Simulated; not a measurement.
# LaS (100): surface energy and levels, part 2 of 4

This session takes LaS and sets out to compute energy, relaxation and work function or band edges of the (100) face.

DFT PBEsol, scalar-relativistic, plane waves, PAW.

## Step 5: Relaxing the (100) slab

Edit input.yaml of step 4 so:

```diff
@@ -26,3 +26,2 @@
   forces: true
-  stress: true
   eigenvalues: true
@@ -32,2 +31,6 @@
   volumetric_format: npy
+relax:
+  adjacent_minimum: "off"
+  f_tol: 0.02
+  max_steps: 60
 efield:
```

Launch:

```sh
$ dft run input.yaml --threads 1 --pin off --max-ram 2560MiB --backend cpu --events-out ev --progress --plain --runs-dir out
```

Log:

```text
Warning: RAYON_NUM_THREADS=1 ignored (pool sized by the plan → 1); use --threads N
[... 7 set-up lines as earlier in the session ...]
Crystal: 10 atoms, lattice volume = 448.394 Å³
Basis set: ecut = 420 eV, 8753 PW (Γ), exchange–correlation on 60×60×360 points (8 copies of the dense FFT grid, shifted against one another)
Bands: 53, of which v1, the nominal top of the filled ones, is band 43 counted from 1 (42 counted from 0)
[... 1 set-up line as earlier in the session ...]
k-points: 15 of 81
[... 10 set-up lines as earlier in the session ...]
SCF iter   1: F=—  HF=-35251.694643 eV  |F-HF|=—  |Δ(HF+E_count)|=         —  Δρ=3.44e-3  dr2=1.64e-1  ethr=1.77e-3  p=0.000 e·Å  D=4.70e-14 V/Å  ΔV_dip=-0.00 eV  dr2_dipole=1.87e-7  V_vac-E_F(+/−)=2.41/2.41 eV  ⟨swp⟩=10.0  Hψ=4376  notcnv=0
efield: sawtooth ramp at fractional position 0.9500 (placed from the atoms, in the widest stretch of the axis that holds none; the zero of the levels goes with the place), width 0.1000; the density the first Hamiltonian is built on has a dipole p = 0.000 e·Å; the dipole correction subtracts the counter field D = 4.70e-14 V/Å, which shifts the + side's vacuum level by -0.00 eV against the − side's; the planar-averaged density in the ramp window peaks in size at 1.9e-5 e/Å³
preconditioner: auto → LDOS  [metal: Δε(μ)=0.045 eV  Ē_g=11.157 eV  σ=0.100 eV  W_gap=0.24  n_scr=60 (ndim 8)  ℏωp=15.2 eV  f_vac=0.411  D(μ)=4.00/eV (n_scr^D=10)  β→1.0]
SCF iter   2: F=—  HF=-35251.679102 eV  |F-HF|=—  |Δ(HF+E_count)|=   1.55e-2  Δρ=2.84e-3  dr2=1.05e-1  ethr=1.93e-4  p=0.000 e·Å  D=1.36e-5 V/Å  ΔV_dip=-0.00 eV  dr2_dipole=1.11e-7  V_vac-E_F(+/−)=1.56/1.56 eV  ⟨swp⟩=4.8  Hψ=1770  notcnv=0  defer=44
SCF iter   3: F=—  HF=-35251.659888 eV  |F-HF|=—  |Δ(HF+E_count)|=   1.92e-2  Δρ=5.53e-4  dr2=8.66e-3  ethr=1.24e-4  p=0.000 e·Å  D=4.55e-6 V/Å  ΔV_dip=-0.00 eV  dr2_dipole=2.04e-8  V_vac-E_F(+/−)=1.84/1.84 eV  ⟨swp⟩=3.8  Hψ=1544  notcnv=0  defer=41
SCF iter   4: F=—  HF=-35251.659315 eV  |F-HF|=—  |Δ(HF+E_count)|=   5.73e-4  Δρ=3.48e-4  dr2=1.09e-3  ethr=1.02e-5  p=-0.000 e·Å  D=-1.12e-6 V/Å  ΔV_dip=0.00 eV  dr2_dipole=3.37e-11  V_vac-E_F(+/−)=1.68/1.68 eV  ⟨swp⟩=2.1  Hψ=1407  notcnv=0  defer=41
SCF iter   5: F=—  HF=-35251.659053 eV  |F-HF|=—  |Δ(HF+E_count)|=   2.63e-4  Δρ=4.89e-5  dr2=1.62e-5  ethr=1.28e-6  p=-0.000 e·Å  D=-7.28e-7 V/Å  ΔV_dip=0.00 eV  dr2_dipole=4.09e-10  V_vac-E_F(+/−)=1.65/1.65 eV  ⟨swp⟩=2.1  Hψ=1139  notcnv=0  defer=41
iter 6 did not close the SCF: its close was put off until two iterations running show no level that it waits for move by more than its bar (scf_convergence_deferred on its scf_iter line)
SCF iter   6: F=-35251.659062 eV  HF=-35251.659062 eV  |F-HF|=3.60e-7  |Δ(HF+E_count)|=   9.59e-6  Δρ=1.57e-5  dr2=2.06e-6  ethr=1.18e-8  p=-0.000 e·Å  D=-4.73e-7 V/Å  ΔV_dip=0.00 eV  dr2_dipole=3.24e-10  V_vac-E_F(+/−)=1.64/1.64 eV  ⟨swp⟩=33.2  Hψ=9706  notcnv=0
SCF iter   7: F=-35251.659063 eV  HF=-35251.659063 eV  |F-HF|=5.30e-8  |Δ(HF+E_count)|=   6.73e-7  Δρ=3.91e-6  dr2=8.60e-8  ethr=2.42e-9  p=0.000 e·Å  D=1.64e-10 V/Å  ΔV_dip=-0.00 eV  dr2_dipole=1.32e-11  V_vac-E_F(+/−)=1.64/1.64 eV  ⟨swp⟩=15.1  Hψ=7228  notcnv=0
SCF 1 converged in 7 iterations: F = -35251.659063 eV  dr2 = 8.60e-8
relax step   1: F+E_penalty+E_count = -35251.65906285 eV  Δ(F+E_penalty+E_count) = +0.000e0 eV  max|allowed force component| = 1.137e0 eV/Å  Δτ_max = 0.0000 Å  (7 SCF iters, dr2 threshold 1.00e-5 eV, accepted)
Initial density: handed on by an earlier stage of this run
Initial wavefunctions: those handed on with the density
iter 1 solved again at ethr=4.81e-4 eV; its pass at ethr=3.10e-3 eV (dr2=4.09e-1 eV) is discarded
SCF iter   1: F=—  HF=-35251.907085 eV  |F-HF|=—  |Δ(HF+E_count)|=         —  Δρ=5.05e-3  dr2=4.64e-1  ethr=4.81e-4  p=0.000 e·Å  D=1.64e-10 V/Å  ΔV_dip=-0.00 eV  dr2_dipole=7.81e-12  V_vac-E_F(+/−)=1.77/1.77 eV  ⟨swp⟩=1.5  Hψ=3656  notcnv=0  defer=39
efield: sawtooth ramp at fractional position 0.9500 (handed on by an earlier solve), width 0.1000; the density the first Hamiltonian is built on has a dipole p = 0.000 e·Å; the dipole correction subtracts the counter field D = 1.64e-10 V/Å, which shifts the + side's vacuum level by -0.00 eV against the − side's; the planar-averaged density in the ramp window peaks in size at 5.5e-6 e/Å³
eigensolver tolerance schedule calibrated: the retry pair's looser diagonalisation under-reported the residual by θ = 0.12 (0.15/decade); ethr = c·dr2/N_el runs at the constant in force after the calibration composes with the one it found (an armed cap, an earlier calibration), c = 4.7e-2
preconditioner: auto → LDOS  [metal: Δε(μ)=0.027 eV  Ē_g=11.261 eV  σ=0.100 eV  W_gap=0.15  n_scr=60 (ndim 8)  ℏωp=15.2 eV  f_vac=0.424  D(μ)=3.66/eV (n_scr^D=10)  β→1.0]
SCF iter   2: F=—  HF=-35251.894603 eV  |F-HF|=—  |Δ(HF+E_count)|=   1.25e-2  Δρ=3.24e-3  dr2=1.28e-1  ethr=2.54e-4  p=-0.000 e·Å  D=-3.15e-7 V/Å  ΔV_dip=0.00 eV  dr2_dipole=5.33e-11  V_vac-E_F(+/−)=2.43/2.43 eV  ⟨swp⟩=4.3  Hψ=1518  notcnv=0  defer=39
SCF iter   3: F=—  HF=-35251.870667 eV  |F-HF|=—  |Δ(HF+E_count)|=   2.39e-2  Δρ=7.55e-4  dr2=9.07e-3  ethr=7.01e-5  p=0.000 e·Å  D=4.76e-7 V/Å  ΔV_dip=-0.00 eV  dr2_dipole=3.44e-11  V_vac-E_F(+/−)=2.42/2.42 eV  ⟨swp⟩=2.9  Hψ=1537  notcnv=0  defer=58
SCF iter   4: F=—  HF=-35251.869251 eV  |F-HF|=—  |Δ(HF+E_count)|=   1.42e-3  Δρ=2.01e-4  dr2=9.34e-4  ethr=4.97e-6  p=-0.000 e·Å  D=-1.86e-7 V/Å  ΔV_dip=0.00 eV  dr2_dipole=1.17e-13  V_vac-E_F(+/−)=2.42/2.42 eV  ⟨swp⟩=2.1  Hψ=1402  notcnv=0  defer=58
SCF iter   5: F=-35251.869153 eV  HF=-35251.869173 eV  |F-HF|=2.01e-5  |Δ(HF+E_count)|=   7.80e-5  Δρ=6.32e-5  dr2=4.17e-5  ethr=4.42e-8  p=0.000 e·Å  D=3.59e-8 V/Å  ΔV_dip=-0.00 eV  dr2_dipole=5.23e-14  V_vac-E_F(+/−)=2.45/2.45 eV  ⟨swp⟩=33.3  Hψ=10542  notcnv=0
SCF 2 converged in 5 iterations: F = -35251.869153 eV  dr2 = 4.17e-5
  Residual-converged pass: ⟨swp⟩=1.0  Hψ=855  notcnv=0  max |occ|·‖R‖ = 7.0e-9 eV (tolerance 1.0e-8 eV)  dr2=4.17e-5  dr2_onsite=4.56e-7  max |Δocc| = 2.5e-10
relax step   2: F+E_penalty+E_count = -35251.86915257 eV  Δ(F+E_penalty+E_count) = -2.101e-1 eV  max|allowed force component| = 6.458e-1 eV/Å  Δτ_max = 0.1949 Å  (5 SCF iters, dr2 threshold 8.07e-5 eV, accepted)
SCF iter   1: F=—  HF=-35251.930764 eV  |F-HF|=—  |Δ(HF+E_count)|=         —  Δρ=1.62e-3  dr2=9.86e-2  ethr=3.81e-4  p=0.000 e·Å  D=3.59e-8 V/Å  ΔV_dip=-0.00 eV  dr2_dipole=3.74e-11  V_vac-E_F(+/−)=2.43/2.43 eV  ⟨swp⟩=4.9  Hψ=1722  notcnv=0  defer=50
efield: sawtooth ramp at fractional position 0.9500 (handed on by an earlier solve), width 0.1000; the density the first Hamiltonian is built on has a dipole p = 0.000 e·Å; the dipole correction subtracts the counter field D = 3.59e-8 V/Å, which shifts the + side's vacuum level by -0.00 eV against the − side's; the planar-averaged density in the ramp window peaks in size at 1.2e-6 e/Å³
preconditioner: auto → LDOS  [metal: Δε(μ)=0.067 eV  Ē_g=11.256 eV  σ=0.100 eV  W_gap=0.36  n_scr=60 (ndim 8)  ℏωp=15.2 eV  f_vac=0.418  D(μ)=2.94/eV (n_scr^D=8)  β→1.0]
SCF iter   2: F=—  HF=-35251.928295 eV  |F-HF|=—  |Δ(HF+E_count)|=   2.47e-3  Δρ=1.47e-3  dr2=6.05e-2  ethr=1.16e-4  p=-0.000 e·Å  D=-1.53e-7 V/Å  ΔV_dip=0.00 eV  dr2_dipole=1.58e-10  V_vac-E_F(+/−)=2.22/2.22 eV  ⟨swp⟩=3.3  Hψ=1417  notcnv=0  defer=54
SCF iter   3: F=—  HF=-35251.921107 eV  |F-HF|=—  |Δ(HF+E_count)|=   7.19e-3  Δρ=1.53e-4  dr2=3.08e-4  ethr=7.11e-5  p=-0.000 e·Å  D=-1.13e-7 V/Å  ΔV_dip=0.00 eV  dr2_dipole=1.15e-13  V_vac-E_F(+/−)=2.28/2.28 eV  ⟨swp⟩=2.0  Hψ=1071  notcnv=0  defer=54
SCF iter   4: F=—  HF=-35251.921386 eV  |F-HF|=—  |Δ(HF+E_count)|=   2.79e-4  Δρ=5.53e-5  dr2=3.33e-5  ethr=3.62e-7  p=-0.000 e·Å  D=-2.17e-8 V/Å  ΔV_dip=0.00 eV  dr2_dipole=1.71e-12  V_vac-E_F(+/−)=2.27/2.27 eV  ⟨swp⟩=2.7  Hψ=1387  notcnv=0  defer=53
SCF iter   5: F=-35251.921381 eV  HF=-35251.921384 eV  |F-HF|=2.72e-6  |Δ(HF+E_count)|=   2.64e-6  Δρ=1.69e-5  dr2=4.24e-6  ethr=3.07e-8  p=-0.000 e·Å  D=-1.02e-8 V/Å  ΔV_dip=0.00 eV  dr2_dipole=2.77e-14  V_vac-E_F(+/−)=2.27/2.27 eV  ⟨swp⟩=30.6  Hψ=10016  notcnv=0
SCF 3 converged in 5 iterations: F = -35251.921381 eV  dr2 = 4.24e-6
relax step   3: F+E_penalty+E_count = -35251.92138093 eV  Δ(F+E_penalty+E_count) = -5.223e-2 eV  max|allowed force component| = 3.033e-2 eV/Å  Δτ_max = 0.0413 Å  (5 SCF iters, dr2 threshold 2.61e-5 eV, accepted)
[... 8 lines left out ...]
relax step   4: F+E_penalty+E_count = -35251.92138385 eV  Δ(F+E_penalty+E_count) = -2.926e-6 eV  max|allowed force component| = 3.031e-2 eV/Å  Δτ_max = 0.0000 Å  (4 SCF iters, accepted)
SCF iter   1: F=—  HF=-35251.921722 eV  |F-HF|=—  |Δ(HF+E_count)|=         —  Δρ=2.81e-4  dr2=2.70e-3  ethr=6.66e-5  p=-0.000 e·Å  D=-3.49e-9 V/Å  ΔV_dip=0.00 eV  dr2_dipole=8.20e-13  V_vac-E_F(+/−)=2.26/2.26 eV  ⟨swp⟩=2.0  Hψ=1191  notcnv=0  defer=28
efield: sawtooth ramp at fractional position 0.9500 (handed on by an earlier solve), width 0.1000; the density the first Hamiltonian is built on has a dipole p = -0.000 e·Å; the dipole correction subtracts the counter field D = -3.49e-9 V/Å, which shifts the + side's vacuum level by +0.00 eV against the − side's; the planar-averaged density in the ramp window peaks in size at 1.7e-6 e/Å³
preconditioner: auto → LDOS  [metal: Δε(μ)=0.089 eV  Ē_g=11.233 eV  σ=0.100 eV  W_gap=0.45  n_scr=60 (ndim 8)  ℏωp=15.2 eV  f_vac=0.417  D(μ)=3.06/eV (n_scr^D=8)  β→1.0]
SCF iter   2: F=—  HF=-35251.921780 eV  |F-HF|=—  |Δ(HF+E_count)|=   5.84e-5  Δρ=2.19e-4  dr2=1.82e-3  ethr=3.17e-6  p=-0.000 e·Å  D=-4.03e-8 V/Å  ΔV_dip=0.00 eV  dr2_dipole=9.46e-13  V_vac-E_F(+/−)=2.30/2.30 eV  ⟨swp⟩=2.1  Hψ=1380  notcnv=0  defer=31
SCF iter   3: F=—  HF=-35251.921553 eV  |F-HF|=—  |Δ(HF+E_count)|=   2.27e-4  Δρ=5.21e-5  dr2=5.55e-5  ethr=2.14e-6  p=-0.000 e·Å  D=-7.17e-9 V/Å  ΔV_dip=0.00 eV  dr2_dipole=3.34e-13  V_vac-E_F(+/−)=2.27/2.27 eV  ⟨swp⟩=2.0  Hψ=1194  notcnv=0  defer=31
SCF iter   4: F=—  HF=-35251.921887 eV  |F-HF|=—  |Δ(HF+E_count)|=   3.34e-4  Δρ=9.99e-6  dr2=1.27e-6  ethr=6.53e-8  p=-0.000 e·Å  D=-2.26e-8 V/Å  ΔV_dip=0.00 eV  dr2_dipole=9.58e-13  V_vac-E_F(+/−)=2.27/2.27 eV  ⟨swp⟩=2.0  Hψ=1307  notcnv=0  defer=31
SCF iter   5: F=-35251.921887 eV  HF=-35251.921887 eV  |F-HF|=3.89e-9  |Δ(HF+E_count)|=   2.25e-7  Δρ=3.35e-6  dr2=7.73e-8  ethr=1.18e-10  p=0.000 e·Å  D=1.12e-8 V/Å  ΔV_dip=-0.00 eV  dr2_dipole=2.60e-13  V_vac-E_F(+/−)=2.27/2.27 eV  ⟨swp⟩=23.7  Hψ=7761  notcnv=0
SCF 5 converged in 5 iterations: F = -35251.921887 eV  dr2 = 7.73e-8
relax step   5: F+E_penalty+E_count = -35251.92188674 eV  Δ(F+E_penalty+E_count) = -5.029e-4 eV  max|allowed force component| = 5.521e-3 eV/Å  Δτ_max = 0.0109 Å  (5 SCF iters, accepted)
WARN: The output density's exchange-correlation potential varies sharply where the density is thin. Do not read a vacuum level from v_tot or v_xc, or from such a field of the output density. On a cell that repeats whose density bears no net charge and no dipole along the vacuum's axis use v_es (v_loc + v_h of the components); under efield.dipole_correction with no amplitude use v_es + v_field, which holds any external_charges[].barrier, or the levels of the report's work_function block, which leave it out; under a non-zero efield.amplitude the vacuum is tilted and has no level; on a cell that repeats and bears such a dipole with no correction it is tilted too, and efield.dipole_correction with no amplitude gives each side of its ramp a level where efield: is served; in a cell that repeats whose density bears a net charge (total_charge, or a fill off its count) it is curved and has none; of a slab under crystal.periodic whose density bears no net charge use v_es, which has a level on each side, short of where the two are joined; of another it falls or rises all the way out and has none; of a slab beside external_charges read slab_vacuum_level instead, which it has where they leave it neutral. The grid or the basis barely resolves most such structure, and the values can differ between equally converged runs; as a rule a tighter scf.convergence.dr2_threshold does not remove it. Where the density itself ripples (under the LDA too) a higher basis.ecutwfc lessens it. The files hold the spikes' plane waves up to the density's cutoff. Files: v_tot_of_output_density and the like, and their columns of v_z.tsv (output.write_potential); v_xc_of_output_density and the like, and their columns of v_comp_z.tsv (output.write_potential_components). Measured: with its Gaussian average of σ = 0.25 Å subtracted twice, the exchange-correlation potential is over 0.1 eV at 414 of the grid points where the equally averaged density (valence and model cores) is under 1e-3 e/Å³, and 0.882 eV at the most among them, at an averaged density of 2.2e-8 e/Å³. The input density's (outcome.potential() and, of a run that writes arrays, v_tot and v_xc) is over 0.1 eV, so measured, at 2 points of its own thin density, 0.104 eV at the most. See output.write_potential in the manual, Limitations
SCF converged after 5 iterations
Free energy (F): -35251.921887 eV
Harris-Foulkes:  -35251.921887 eV  (|F-HF|=3.89e-9)
Internal energy: -35251.906720 eV  (E = F + TS)
E sigma→0 (E₀):  -35251.914304 eV
Entropy (-TS):   -0.015166 eV (-1.517 meV/atom)
Fermi energy:    5.488385 eV
Dipole field:    D = -0.000000 V/Å  (p = -0.000001 e·Å, saw-weighted, corrected)
Work function:   Φ+ = 2.2716 eV   Φ− = 2.2716 eV
Levels:          The Fermi level and band energies are counted from a zero that moves with the ramp; work functions are not
--- Per-component energies (eV) ---
  E_band       = -628.716459
  E_kinetic    = 1504.593124
  E_local      = -39250.250073  (includes V_loc(G=0)·N_el)
  E_nonlocal   = 631.375861
  E_hartree    = 19010.490576
  E_xc         = -1178.457406
  E_vxc        = -1181.267514  (∫ρ·V_xc dr)
  E_paw        = -29568.256652  (= ΣΔE_a)
  E_vpaw       = -354.125818  (= ΣTr[D̂ρ^β])
  E_aug_tail   = 0.000008  (compensation charges beyond the density's cutoff)
  E_efield     = 0.000000  (sawtooth field / dipole correction)
  E_vefield    = 0.000000  (∫n·V_field dr)
  E_ewald      = 13597.440549
  E_core_change = 1.157294  (= ΣΔE_core)
  E_smearing   = -0.015166  (= −TS)
  E_closure    = -0.000000  (closes the sum)
  Σ components = -35251.921887   (vs F -35251.921887, Δ=0.00e0)
--- Forces (eV/Å), atoms counted from 1 ---
  atom   1  La    -0.00000000     0.00000000     0.00142077
  atom   2  S      0.00000000     0.00000000    -0.00513479
  atom   3  La    -0.00000000     0.00000000    -0.00001732
  atom   4  S     -0.00000000     0.00000000     0.00552146
  atom   5  La     0.00000000     0.00000000     0.00000012
  atom   6  S      0.00000000     0.00000000    -0.00000004
  atom   7  La     0.00000000     0.00000000     0.00001743
  atom   8  S     -0.00000000     0.00000000    -0.00552139
  atom   9  La    -0.00000000     0.00000000    -0.00142077
  atom  10  S     -0.00000000     0.00000000     0.00513475
  max |Σ_I F_I| component: 1.99e-7 eV/Å
--- Band table (eV; the first three rows and the last of 15) ---
  k-point 0: bands = ["-27.7232", "-27.7232", "-27.3715", "-27.3356", "-27.2935", "-11.8650", "-11.8577", "-11.6507", "-11.3594", "-11.3594", "-11.3560", "-11.3560", "-11.3338", "-11.1205", "-11.1205", "-11.0169", "-11.0169", "-11.0104", "-10.9208", "-10.9208", "-8.2432", "-8.0900", "-7.8969", "-7.7952", "-7.6822", "0.7510", "0.9690", "1.5921", "1.6956", "2.0181", "2.0181", "2.0439", "2.0965", "2.0965", "2.2521", "2.2521", "2.4780", "2.4780", "2.4864", "2.4864", "3.6038", "3.8314", "4.3687", "4.9740", "5.4643", "5.8526", "5.8526", "6.1093", "6.3207", "6.4413", "6.4413", "6.6983", "6.7953"]
  k-point 1: bands = ["-27.7194", "-27.7194", "-27.3659", "-27.3325", "-27.2924", "-11.8900", "-11.8861", "-11.6888", "-11.5481", "-11.4355", "-11.3528", "-11.3460", "-11.3432", "-11.1562", "-11.1106", "-11.1068", "-11.0097", "-10.9741", "-10.9474", "-10.9177", "-8.0869", "-7.9477", "-7.7617", "-7.6775", "-7.5647", "0.7157", "0.9082", "1.5306", "1.5689", "1.7494", "1.8058", "1.8555", "1.8824", "1.9240", "1.9895", "2.0298", "2.1384", "2.1647", "2.2616", "2.2712", "3.9606", "4.1610", "4.6560", "5.2094", "5.6793", "5.7625", "5.9137", "6.1829", "6.3556", "6.3975", "6.4690", "6.8669", "6.9186"]
  k-point 2: bands = ["-27.7099", "-27.7099", "-27.3510", "-27.3245", "-27.2905", "-12.0297", "-11.9686", "-11.8205", "-11.7931", "-11.5661", "-11.5636", "-11.3116", "-11.3102", "-11.2942", "-11.1503", "-11.0698", "-10.9916", "-10.9807", "-10.9453", "-10.9121", "-7.7359", "-7.6084", "-7.4433", "-7.3894", "-7.2784", "0.5753", "0.6301", "1.0022", "1.2270", "1.3083", "1.3396", "1.3513", "1.4214", "1.4261", "1.5619", "1.6134", "1.7325", "1.7965", "1.8079", "1.9733", "4.7515", "4.9008", "5.3071", "5.5491", "5.9064", "6.0585", "6.0891", "6.3716", "6.4655", "6.5638", "6.5716", "6.8831", "6.9208"]
  k-point 14: bands = ["-27.6668", "-27.6668", "-27.2837", "-27.2832", "-27.2733", "-11.8353", "-11.8151", "-11.7647", "-11.7516", "-11.7319", "-11.7164", "-11.5769", "-11.5197", "-11.4179", "-11.3616", "-11.2987", "-11.2632", "-11.2321", "-11.2002", "-11.1690", "-8.1154", "-7.9871", "-7.7719", "-7.7183", "-7.5915", "0.9173", "1.1476", "1.6202", "1.6365", "1.6968", "1.7324", "1.8078", "1.8701", "1.9392", "2.0089", "2.0533", "2.0954", "2.1812", "2.1927", "2.3058", "3.8307", "3.9616", "4.6734", "4.7532", "5.9728", "6.0200", "6.7055", "6.7225", "6.9398", "6.9477", "6.9964", "6.9971", "6.9988"]
--- Relaxed structure (5 steps of the walk, 5 accepted, 0 SCFs on fresh bases) ---
  F+E_penalty+E_count = -35251.92188674 eV   max|allowed force component| = 5.521e-3 eV/Å
  atoms:
    - { symbol: La, position: [0.5, 0.5, 0.28764834989806726] }
    - { symbol: S, position: [-8.797065879006914e-36, 0.0, 0.27764570624584645] }
    - { symbol: La, position: [-8.79706585579368e-36, 0.0, 0.3901120626008602] }
    - { symbol: S, position: [0.5, 0.5, 0.3920571706985725] }
    - { symbol: La, position: [0.5, 0.5, 0.4999999992586526] }
    - { symbol: S, position: [-3.29889965206178e-36, 0.0, 0.500000000555426] }
    - { symbol: La, position: [5.864710570514896e-36, 0.0, 0.6098879374396203] }
    - { symbol: S, position: [0.5, 0.5, 0.6079428278318848] }
    - { symbol: La, position: [0.5, 0.5, 0.7123516496814395] }
    - { symbol: S, position: [1.612795407461473e-35, 0.0, 0.7223542957896308] }
```

It took 5.3 min on 1 thread of Arm Neoverse V1, shared host; peak memory 0.72 GiB.

The steps of the relaxation:

```
step  E - E(step 1) (eV/cell)  largest force component (eV/Å)
   1                   0.0000                          1.1366
   2                  -0.2101                          0.6458
   3                  -0.2623                          0.0303
   4                  -0.2623                          0.0303
   5                  -0.2628                          0.0055
```

Step 1 is the start.

Read from this run: work function 2.27 eV.

Plane-averaged electrostatic potential energy of an electron across the slab, counted from the Fermi level:

(z (Å), V (eV)): (1.48, 2.27), (2.07, 2.27), (2.37, 2.27), (2.96, 2.27), (3.55, 2.27), (3.84, 2.27), (4.44, 2.26), (4.73, 2.24), (5.32, 2.13), (5.91, 1.57), (6.21, 0.69), (6.80, -6.00), (7.39, -13.90), (7.69, -13.54), (8.28, -6.43), (8.57, -2.28), (9.17, -0.46), (9.76, -7.90), (10.05, -12.75), (10.64, -13.66), (11.24, -4.07), (11.53, -0.60), (12.12, -0.32), (12.71, -8.97), (13.01, -13.21), (13.60, -13.21), (13.90, -8.97), (14.49, -0.32), (15.08, -0.60), (15.37, -4.07), (15.97, -13.66), (16.56, -12.75), (16.85, -7.90), (17.44, -0.46), (18.04, -2.28), (18.33, -6.43), (18.92, -13.54), (19.22, -13.90), (19.81, -6.00), (20.40, 0.69), (20.70, 1.57), (21.29, 2.13), (21.88, 2.24), (22.18, 2.26), (22.77, 2.27), (23.06, 2.27), (23.65, 2.27), (24.25, 2.27), (24.54, 2.27), (25.13, 2.27)

Density in a lattice plane of the grid's cell (edges 4.10 and 26.61 Å, at 0.000 of the third edge), which holds S and La.

Values in e/Å³, 12 rows by 6 columns:
```
 0.00  0.00  0.00  0.00  0.00  0.00
 0.00  0.00  0.00  0.00  0.00  0.00
 0.91  0.51  0.11  0.05  0.11  0.51
 0.23  0.15  0.07  0.06  0.07  0.15
 1.51  0.84  0.11  0.06  0.11  0.84
-0.04  1.03  0.20  0.07  0.20  1.03
 1.51  0.84  0.11  0.06  0.11  0.84
 0.23  0.15  0.07  0.06  0.07  0.15
 0.91  0.51  0.11  0.05  0.11  0.51
 0.00  0.00  0.00  0.00  0.00  0.00
 0.00  0.00  0.00  0.00  0.00  0.00
 0.00  0.00  0.00  0.00  0.00  0.00
```
Columns run along the first of these edges and rows up along the second, over one cell in 6 and 12 even steps from the bottom left corner. Atoms in the plane (fractional): S at (1.00, 0.28), La at (1.00, 0.39), S at (1.00, 0.50), La at (0.00, 0.61), S at (0.00, 0.72).

ELF in the same plane.

Values, 12 rows by 6 columns:
```
0.00 0.00 0.00 0.00 0.00 0.00
0.02 0.01 0.01 0.00 0.01 0.01
0.83 0.85 0.53 0.10 0.53 0.85
0.20 0.17 0.18 0.25 0.18 0.17
0.78 0.79 0.11 0.11 0.11 0.79
0.03 0.81 0.57 0.10 0.57 0.81
0.78 0.79 0.11 0.11 0.11 0.79
0.20 0.17 0.18 0.25 0.18 0.17
0.83 0.85 0.53 0.10 0.53 0.85
0.02 0.01 0.01 0.00 0.01 0.01
0.00 0.00 0.00 0.00 0.00 0.00
0.00 0.00 0.00 0.00 0.00 0.00
```
Columns run along the first of these edges and rows up along the second, over one cell in 6 and 12 even steps from the bottom left corner. Atoms in the plane (fractional): S at (1.00, 0.28), La at (1.00, 0.39), S at (1.00, 0.50), La at (0.00, 0.61), S at (0.00, 0.72).

Both are smooth fields of the valence electrons: close to the nuclei they are not physical.

Outside the cores ELF peaks at 0.87 in the shell around S, 0.9 Å from S.

[end of part 2 of 4]
